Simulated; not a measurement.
# Se: stress in a strained cell

Aim: deform Se (zz strain of -2 %) and compute stress, forces and field gradients with LAPW, PAW and all-electron datasets made for the crystal.

Program: an electronic-structure code. Level of theory: DFT PBEsol, scalar-relativistic. These are calculated values, not measurements.

### Step 1. The structure to begin with

Symmetry: P3_121, No. 152, trigonal system. The conventional cell has a = 4.366 Å, b = 4.366 Å, c = 4.954 Å, α = 90.00°, β = 90.00°, γ = 120.00°. Se (site symmetry 2) has 2 Se at 2.37 Å as nearest neighbours.

Coordinates:

```
Se
1.0
     4.36620    0.00000    0.00000
    -2.18310    3.78124    0.00000
     0.00000    0.00000    4.95360
Se
3
Direct
  0.22540 0.00000 0.33333
  0.00000 0.22540 0.66667
  0.77460 0.77460 0.00000
```

Atoms are numbered in the order of the input: Se1, Se2, Se3.

### Step 2. The deformed structure

Space group P3_121 before, P3_121 after.

### Step 3. Full-potential LAPW

The input, input.yaml:

```yaml
crystal:
  lattice:
    - [4.3661999489, 0.0, 0.0]
    - [-2.1830999745, 3.7812400738, 0.0]
    - [0.0, 0.0, 4.854528]
  atoms:
    - { symbol: Se, position: [0.2254, 0.0, 0.3333333333] }
    - { symbol: Se, position: [0.0, 0.2254, 0.6666666667] }
    - { symbol: Se, position: [0.7746, 0.7746, 0.0] }
kpoints:
  mp_grid: { grid: [6, 6, 5] }
  band_path:
    path:
      - [0.0, 0.0, 0.0]
      - [0.5, 0.0, 0.0]
      - [0.3333333333, 0.3333333333, 0.0]
      - [0.0, 0.0, 0.0]
      - [0.0, 0.0, 0.5]
      - [0.5, 0.0, 0.5]
      - [0.3333333333, 0.3333333333, 0.5]
      - [0.0, 0.0, 0.5]
      - [0.5, 0.0, 0.5]
    npoints: 5
scf:
  occupations: { method: fermi_dirac, width: 0.03 }
hamiltonian:
  xc: pbesol
  pseudopotentials: { kind: all_electron, lapw: { basis_error: 0.001 } }
output:
  forces: true
  stress: true
  eigenvalues: true
```

Started as:

```console
> dft run input.yaml --threads 1 --pin off --max-ram 6144MiB --backend cpu --events-out ev --progress --plain --runs-dir out
```

Standard output, shortened:

```text
LAPW: plane waves up to 9.369 Å⁻¹, error target 1.0e-3 eV per atom; small_component_spin mean_spin; Se in spheres of 1.175 Å, 24 of its electrons in bands, Dirac shells []
[...]
Pseudopotentials: kind: all_electron
Pseudopotential: Se, LAPW, valence charge 24, Koelling and Harmon's equation, gaussian nucleus
Functional definition: PBEsol
[...]
Crystal: 3 atoms, lattice volume = 80.147 Å³
Basis set: ecut = 334.4501904492458 eV, 1143 PW (Γ), exchange–correlation at level 2
Bands: 44, of which v1, the nominal top of the filled ones, is band 36 counted from 1 (35 counted from 0)
Symmetry: 6 space group operations
Space group: P3121 (ITA 152), of the structure as read, at distance tolerance 4.3e-5 Å
k-points: 27 of 180 (time reversal used)
[...]
SCF iter   1: F=—  HF=-198242.432057 eV  |F-HF|=—  |Δ(HF+E_count)|=         —  Δρ=2.09e-2  dr2=2.37e-1  ethr=3.30e-4  ⟨swp⟩=2.8  Hψ=7371  notcnv=0
[...]
the basis was enlarged: its passes take 364.5 KiB over the memory plan, 1 of 1 planned eigensolver slots
[...]
SCF iter   8: F=-198242.342821 eV  HF=-198242.342821 eV  |F-HF|=1.14e-7  |Δ(HF+E_count)|=   1.59e-6  Δρ=9.11e-6  dr2=9.24e-8  ethr=1.39e-9  ⟨swp⟩=3.0  Hψ=3417  notcnv=0
[...]
NSCF: frozen V_eff on 41 k-points
SCF converged after 8 iterations
Free energy (F): -198242.342821 eV
[...]
E sigma→0 (E₀):  -198242.342821 eV
Fermi energy:    8.138369 eV
[...]
--- Forces (eV/Å), atoms counted from 1 ---
  atom   1  Se     0.53171300     0.00000000     0.00000000
  atom   2  Se    -0.26585650     0.46047696     0.00000000
  atom   3  Se    -0.26585650    -0.46047696     0.00000000
[...]
--- Stress (GPa, compression-positive) ---
        0.860304       0.000000      -0.000000
        0.000000       0.860304       0.000000
       -0.000000       0.000000       3.772790
  P = ⅓ Tr σ = 1.8311 GPa (18.311 kbar)
--- Band table (eV; the first three rows and the last of 27) ---
[...]
```

It took 55 s on 1 thread of Arm Neoverse V2, shared host; peak memory 0.37 GiB.

Read from it: pressure 1.83 GPa; gap 1.04 eV, indirect from L to A; largest force 0.532 eV/Å.

### Step 4. PAW on the default files

The input, input.yaml:

```yaml
crystal:
  lattice:
    - [4.3661999489, 0.0, 0.0]
    - [-2.1830999745, 3.7812400738, 0.0]
    - [0.0, 0.0, 4.854528]
  atoms:
    - { symbol: Se, position: [0.2254, 0.0, 0.3333333333] }
    - { symbol: Se, position: [0.0, 0.2254, 0.6666666667] }
    - { symbol: Se, position: [0.7746, 0.7746, 0.0] }
kpoints:
  mp_grid: { grid: [6, 6, 5] }
scf:
  occupations: { method: fermi_dirac, width: 0.03 }
hamiltonian:
  xc: pbesol
  pseudopotentials: { kind: paw }
output:
  forces: true
  stress: true
  eigenvalues: true
  efg: { contact_densities: true }
```

Started as:

```console
> dft run input.yaml --threads 1 --pin off --max-ram 6144MiB --backend cpu --events-out ev --progress --plain --runs-dir out
```

Standard output, shortened:

```text
[...]
Pseudopotentials: kind: paw
Pseudopotential: Se, paw, valence charge 16, recommended cutoff 420 eV (normal)
[... 1 set-up line as earlier in the session ...]
[...]
Crystal: 3 atoms, lattice volume = 80.147 Å³
Basis set: ecut = 420 eV, 1571 PW (Γ), exchange–correlation on 60×60×72 points (8 copies of the dense FFT grid, shifted against one another)
Bands: 29, of which v1, the nominal top of the filled ones, is band 24 counted from 1 (23 counted from 0)
[... 2 set-up lines as earlier in the session ...]
k-points: 27 of 180 (time reversal used)
[...]
SCF iter   1: F=—  HF=-16272.524821 eV  |F-HF|=—  |Δ(HF+E_count)|=         —  Δρ=2.13e-3  dr2=2.43e-3  ethr=1.77e-3  ⟨swp⟩=6.0  Hψ=3359  notcnv=0
[...]
  atom   1  Se     0.53623466     0.00000000     0.00000000
  atom   2  Se    -0.26811733     0.46439284    -0.00000000
  atom   3  Se    -0.26811733    -0.46439284     0.00000000
[...]
--- Stress (GPa, compression-positive) ---
        0.862044       0.000000      -0.000000
        0.000000       0.862044       0.000000
       -0.000000       0.000000       3.779765
  P = ⅓ Tr σ = 1.8346 GPa (18.346 kbar)
--- PAW observables at the nuclei: V_zz in 10²¹ V/m², potentials from the cell's mean, atoms counted from 1 ---
  atom   1  Se V_zz =   -50.579439   η = 0.3378   by run symmetry: allowed
            electrostatic potential = -4707.741203 V   contact ρ = 262420.095119 e/Å³
  atom   2  Se V_zz =   -50.579439   η = 0.3378   by run symmetry: allowed
            electrostatic potential = -4707.741203 V   contact ρ = 262420.095119 e/Å³
  atom   3  Se V_zz =   -50.579439   η = 0.3378   by run symmetry: allowed
            electrostatic potential = -4707.741203 V   contact ρ = 262420.095119 e/Å³
--- Band table (eV; the first three rows and the last of 27) ---
[...]
```

Wall time 5.2 s (1 thread of Arm Neoverse V2, shared host); peak memory 0.33 GiB.

In short: pressure 1.83 GPa; gap on the k mesh 1.19 eV; largest force 0.536 eV/Å; Vzz Se1 -50.6 (η = 0.34) (10²¹ V/m²).

### Step 5. Datasets made for this crystal

Edit input.yaml of step 4 so:

```diff
@@ -15,3 +15,3 @@
   xc: pbesol
-  pseudopotentials: { kind: paw }
+  pseudopotentials: { kind: all_electron, datasets: crystal }
 output:
```

Started as:

```console
> dft run input.yaml --threads 1 --pin off --max-ram 6144MiB --backend cpu --events-out ev --progress --plain --runs-dir out
```

Standard output:

```text
hamiltonian.pseudopotentials.datasets: crystal makes datasets for this crystal and solves the spheres of its atoms anew in each pass: cutoff 200.0 eV, the density's 1000.0 eV; for an error of 0.50 meV an atom under PBE, 1.5 meV for the cell; an energy difference from a run of another recipe may be off by several times the error for the cell, under r2SCAN by more, where some 0.1 meV an atom stays at smaller errors; Se in spheres of 1.175 Å, 6 of its electrons in bands, 10 on its site; only band paths and densities of states list, in semicore columns, the levels of the semicore shells that are solved separately: 3d of Se
Engine: dft
[... 1 set-up line as earlier in the session ...]
Pseudopotential: Se, paw, valence charge 16, recommended cutoff 200 eV (normal), Koelling and Harmon's equation, gaussian nucleus
[... 1 set-up line as earlier in the session ...]
  exchange = pbesol_x
  correlation = pbesol_c
Crystal: 3 atoms, lattice volume = 80.147 Å³
Basis set: ecut = 200 eV, 527 PW (Γ), exchange–correlation on 48×48×54 points (8 copies of the dense FFT grid, shifted against one another)
Bands: 13, of which v1, the nominal top of the filled ones, is band 9 counted from 1 (8 counted from 0)
[... 2 set-up lines as earlier in the session ...]
k-points: 27 of 180 (time reversal used)
Non-local potential: Se, projectors of the file, l = 0: 1, l = 1: 2
PAW form: soft (Blöchl's): semilocal exchange-correlation on the pseudo side does not see the compensation charge
PAW one-centre angular grid: Se, 110 points (default); XC on its mesh's 1851 points in the sphere
Initial density: superposition of atomic densities (neutral atoms: chi_scale 0, normalization atom)
Initial wavefunctions: pseudopotential atomic-orbital guess
Functional: x = pbesol(κ = 0.804, μ = 0.12345679012345678), c = pbesol(β = 0.046)
iter 1 solved again at ethr=1.93e-3 eV; its pass at ethr=1.00e-1 eV (dr2=3.48e-1 eV) is discarded
SCF iter   1: F=—  HF=-198242.424354 eV  |F-HF|=—  |Δ(HF+E_count)|=         —  Δρ=2.72e-2  dr2=3.62e-1  ethr=1.93e-3  ⟨swp⟩=4.7  Hψ=2145  notcnv=0
preconditioner: auto → Resta (q_TF=auto, 2.127 Å⁻¹)  ε∞=4.2  [insulator: Δε(μ)=1.306 eV  Ē_g=9.778 eV  σ=0.030 eV  W_gap=1.00  n_scr=20 (ndim 8)  ℏωp=17.6 eV  f_vac=0.000  D(μ)=0.00/eV (n_scr^D=0)  ε∞_Penn≈4.2]
SCF iter   2: F=—  HF=-198242.361319 eV  |F-HF|=—  |Δ(HF+E_count)|=   6.30e-2  Δρ=1.43e-2  dr2=1.03e-1  ethr=1.93e-3  ⟨swp⟩=2.1  Hψ=705  notcnv=0  defer=1
iter 3 solved again at ethr=6.83e-6 eV; its pass at ethr=5.73e-4 eV (dr2=1.23e-3 eV) is discarded
SCF iter   3: F=—  HF=-198242.343451 eV  |F-HF|=—  |Δ(HF+E_count)|=   1.79e-2  Δρ=1.38e-3  dr2=1.25e-3  ethr=6.83e-6  ⟨swp⟩=3.6  Hψ=1881  notcnv=0  defer=8
SCF iter   4: F=—  HF=-198242.343815 eV  |F-HF|=—  |Δ(HF+E_count)|=   3.65e-4  Δρ=5.79e-4  dr2=2.48e-4  ethr=6.83e-6  ⟨swp⟩=2.1  Hψ=608  notcnv=0  defer=2
SCF iter   5: F=—  HF=-198242.343978 eV  |F-HF|=—  |Δ(HF+E_count)|=   1.63e-4  Δρ=7.47e-5  dr2=6.29e-6  ethr=1.38e-6  ⟨swp⟩=2.3  Hψ=613  notcnv=0  defer=1
SCF iter   6: F=—  HF=-198242.343987 eV  |F-HF|=—  |Δ(HF+E_count)|=   8.67e-6  Δρ=1.79e-5  dr2=2.68e-7  ethr=3.49e-8  ⟨swp⟩=3.0  Hψ=750  notcnv=0  defer=1
SCF iter   7: F=-198242.343987 eV  HF=-198242.343987 eV  |F-HF|=9.14e-9  |Δ(HF+E_count)|=   3.97e-7  Δρ=3.06e-6  dr2=8.93e-9  ethr=1.49e-9  ⟨swp⟩=3.0  Hψ=748  notcnv=0  defer=1
SCF 1 converged in 7 iterations: F = -198242.343972 eV  dr2 = 8.93e-9
  Residual-converged pass: ⟨swp⟩=3.2  Hψ=781  notcnv=0  max |occ|·‖R‖ = 6.2e-6 eV (tolerance 6.5e-6 eV)  dr2=8.95e-9  dr2_onsite=7.59e-9  max |Δocc| = 2.2e-13
SCF converged after 7 iterations
Free energy (F): -198242.343972 eV
Harris-Foulkes:  -198242.343972 eV  (|F-HF|=9.14e-9)
Internal energy: -198242.343972 eV  (E = F + TS)
E sigma→0 (E₀):  -198242.343972 eV
Past the cutoff: the bands carry plane waves up to 1.75 times it, of which those up to 1.5 times it add -0.000431 eV an atom, each by itself; the spheres take 0.000130 eV an atom off the energy for waves past 1.75 times it
By the cutoff:   a pressure is off by up to 0.005 GPa (1.2 times the spheres' own share and the shells' term, over an atom's volume, and 0.004 GPa: a bound that held against runs at twice the plane waves)
Past the cutoffs: a stress includes 0.0008 GPa for waves and charges beyond them, in addition to the slope of what the spheres take
In the spheres:  the bands' charges fall short by 1.3e-7 e at most (sound up to 1e-3), those of shells solved beside the bands by 3.9e-8 e (sound up to 5e-4)
Fermi energy:    8.138505 eV
--- Per-component energies (eV) ---
  The terms above E_closure are by the made datasets' own strengths, without shells solved beside the bands.
--- Forces (eV/Å), atoms counted from 1 ---
  atom   1  Se     0.53202644     0.00000000     0.00000000
  atom   2  Se    -0.26601322     0.46074841    -0.00000000
  atom   3  Se    -0.26601322    -0.46074841    -0.00000000
  max |Σ_I F_I| component: 1.11e-16 eV/Å
--- Stress (GPa, compression-positive) ---
        0.856600       0.000000      -0.000000
        0.000000       0.856600       0.000000
       -0.000000       0.000000       3.768638
  P = ⅓ Tr σ = 1.8273 GPa (18.273 kbar)
  It holds what live shells' own plane waves past their cutoff add
--- PAW observables at the nuclei: V_zz in 10²¹ V/m², potentials from the cell's mean, atoms counted from 1 ---
  atom   1  Se V_zz =   -51.013453   η = 0.3391   by run symmetry: allowed
            electrostatic potential = -4706.095393 V   contact ρ = 262488.039266 e/Å³
  atom   2  Se V_zz =   -51.013453   η = 0.3391   by run symmetry: allowed
            electrostatic potential = -4706.095393 V   contact ρ = 262488.039268 e/Å³
  atom   3  Se V_zz =   -51.013453   η = 0.3391   by run symmetry: allowed
            electrostatic potential = -4706.095393 V   contact ρ = 262488.039268 e/Å³
--- Band table (eV; the first three rows and the last of 27) ---
  k-point 0: bands = ["-8.4663", "-4.1575", "-4.1575", "3.6469", "3.6578", "3.6578", "5.4230", "5.4230", "7.1692", "9.5591", "9.5591"]
  k-point 1: bands = ["-8.2671", "-5.5250", "-2.8527", "3.1967", "3.7595", "3.9165", "5.4579", "5.8313", "6.8503", "9.1686", "9.2674"]
  k-point 2: bands = ["-7.6804", "-6.7422", "-1.9634", "2.7170", "3.9954", "4.0715", "5.7180", "6.1972", "6.3993", "8.7089", "8.8345"]
  k-point 26: bands = ["-7.2053", "-6.4004", "-3.1228", "1.7951", "2.1965", "2.8660", "6.2756", "6.9993", "7.4415", "9.1134", "10.3610"]
```

Wall time 5.6 s (1 thread of Arm Neoverse V2, shared host); peak memory 0.39 GiB.

Read from it: pressure 1.83 GPa; gap on the k mesh 1.20 eV; largest force 0.532 eV/Å; Vzz Se1 -51.0 (η = 0.34) (10²¹ V/m²).

### Step 6. Side by side

Stress (GPa, compression positive):

```
          method    xx    yy    zz    yz    xz    xy
            LAPW  0.86  0.86  3.77  0.00  0.00  0.00
             PAW  0.86  0.86  3.78  0.00  0.00  0.00
crystal datasets  0.86  0.86  3.77  0.00  0.00  0.00
```

Forces (eV/Å):

```
atom  LAPW x  LAPW y  LAPW z   PAW x   PAW y  PAW z  crystal datasets x  crystal datasets y  crystal datasets z
 Se1   0.532   0.000   0.000   0.536   0.000  0.000               0.532               0.000               0.000
 Se2  -0.266   0.460   0.000  -0.268   0.464  0.000              -0.266               0.461               0.000
 Se3  -0.266  -0.460   0.000  -0.268  -0.464  0.000              -0.266              -0.461               0.000
```

| method | pressure (GPa) | gap on the k mesh (eV) | largest force (eV/Å) | Vzz Se1 (10²¹ V/m²) | SCF cycles, all passes |
| --- | --- | --- | --- | --- | --- |
| LAPW | 1.83 | 1.20 | 0.532 | – | 8 |
| PAW | 1.83 | 1.19 | 0.536 | -50.58 | 6 |
| crystal datasets | 1.83 | 1.20 | 0.532 | -51.01 | 7 |

### Step 7. Summary of results

```
                                 quantity                                           value
                                 pressure  LAPW 1.83, PAW 1.83, crystal datasets 1.83 GPa
largest shear or deviatoric stress (LAPW)                                        1.94 GPa
```

In words: The largest part of the stress beyond the pressure is 1.94 GPa in size, in the zz component; the atoms are carried along and not relaxed. No run of the undeformed cell stands beside it, so the pressure holds what the given cell had before the change. PAW: stress within 0.01 GPa of LAPW, forces within 5 meV/Å. Crystal datasets: stress within 0.01 GPa of LAPW, forces within 1 meV/Å.
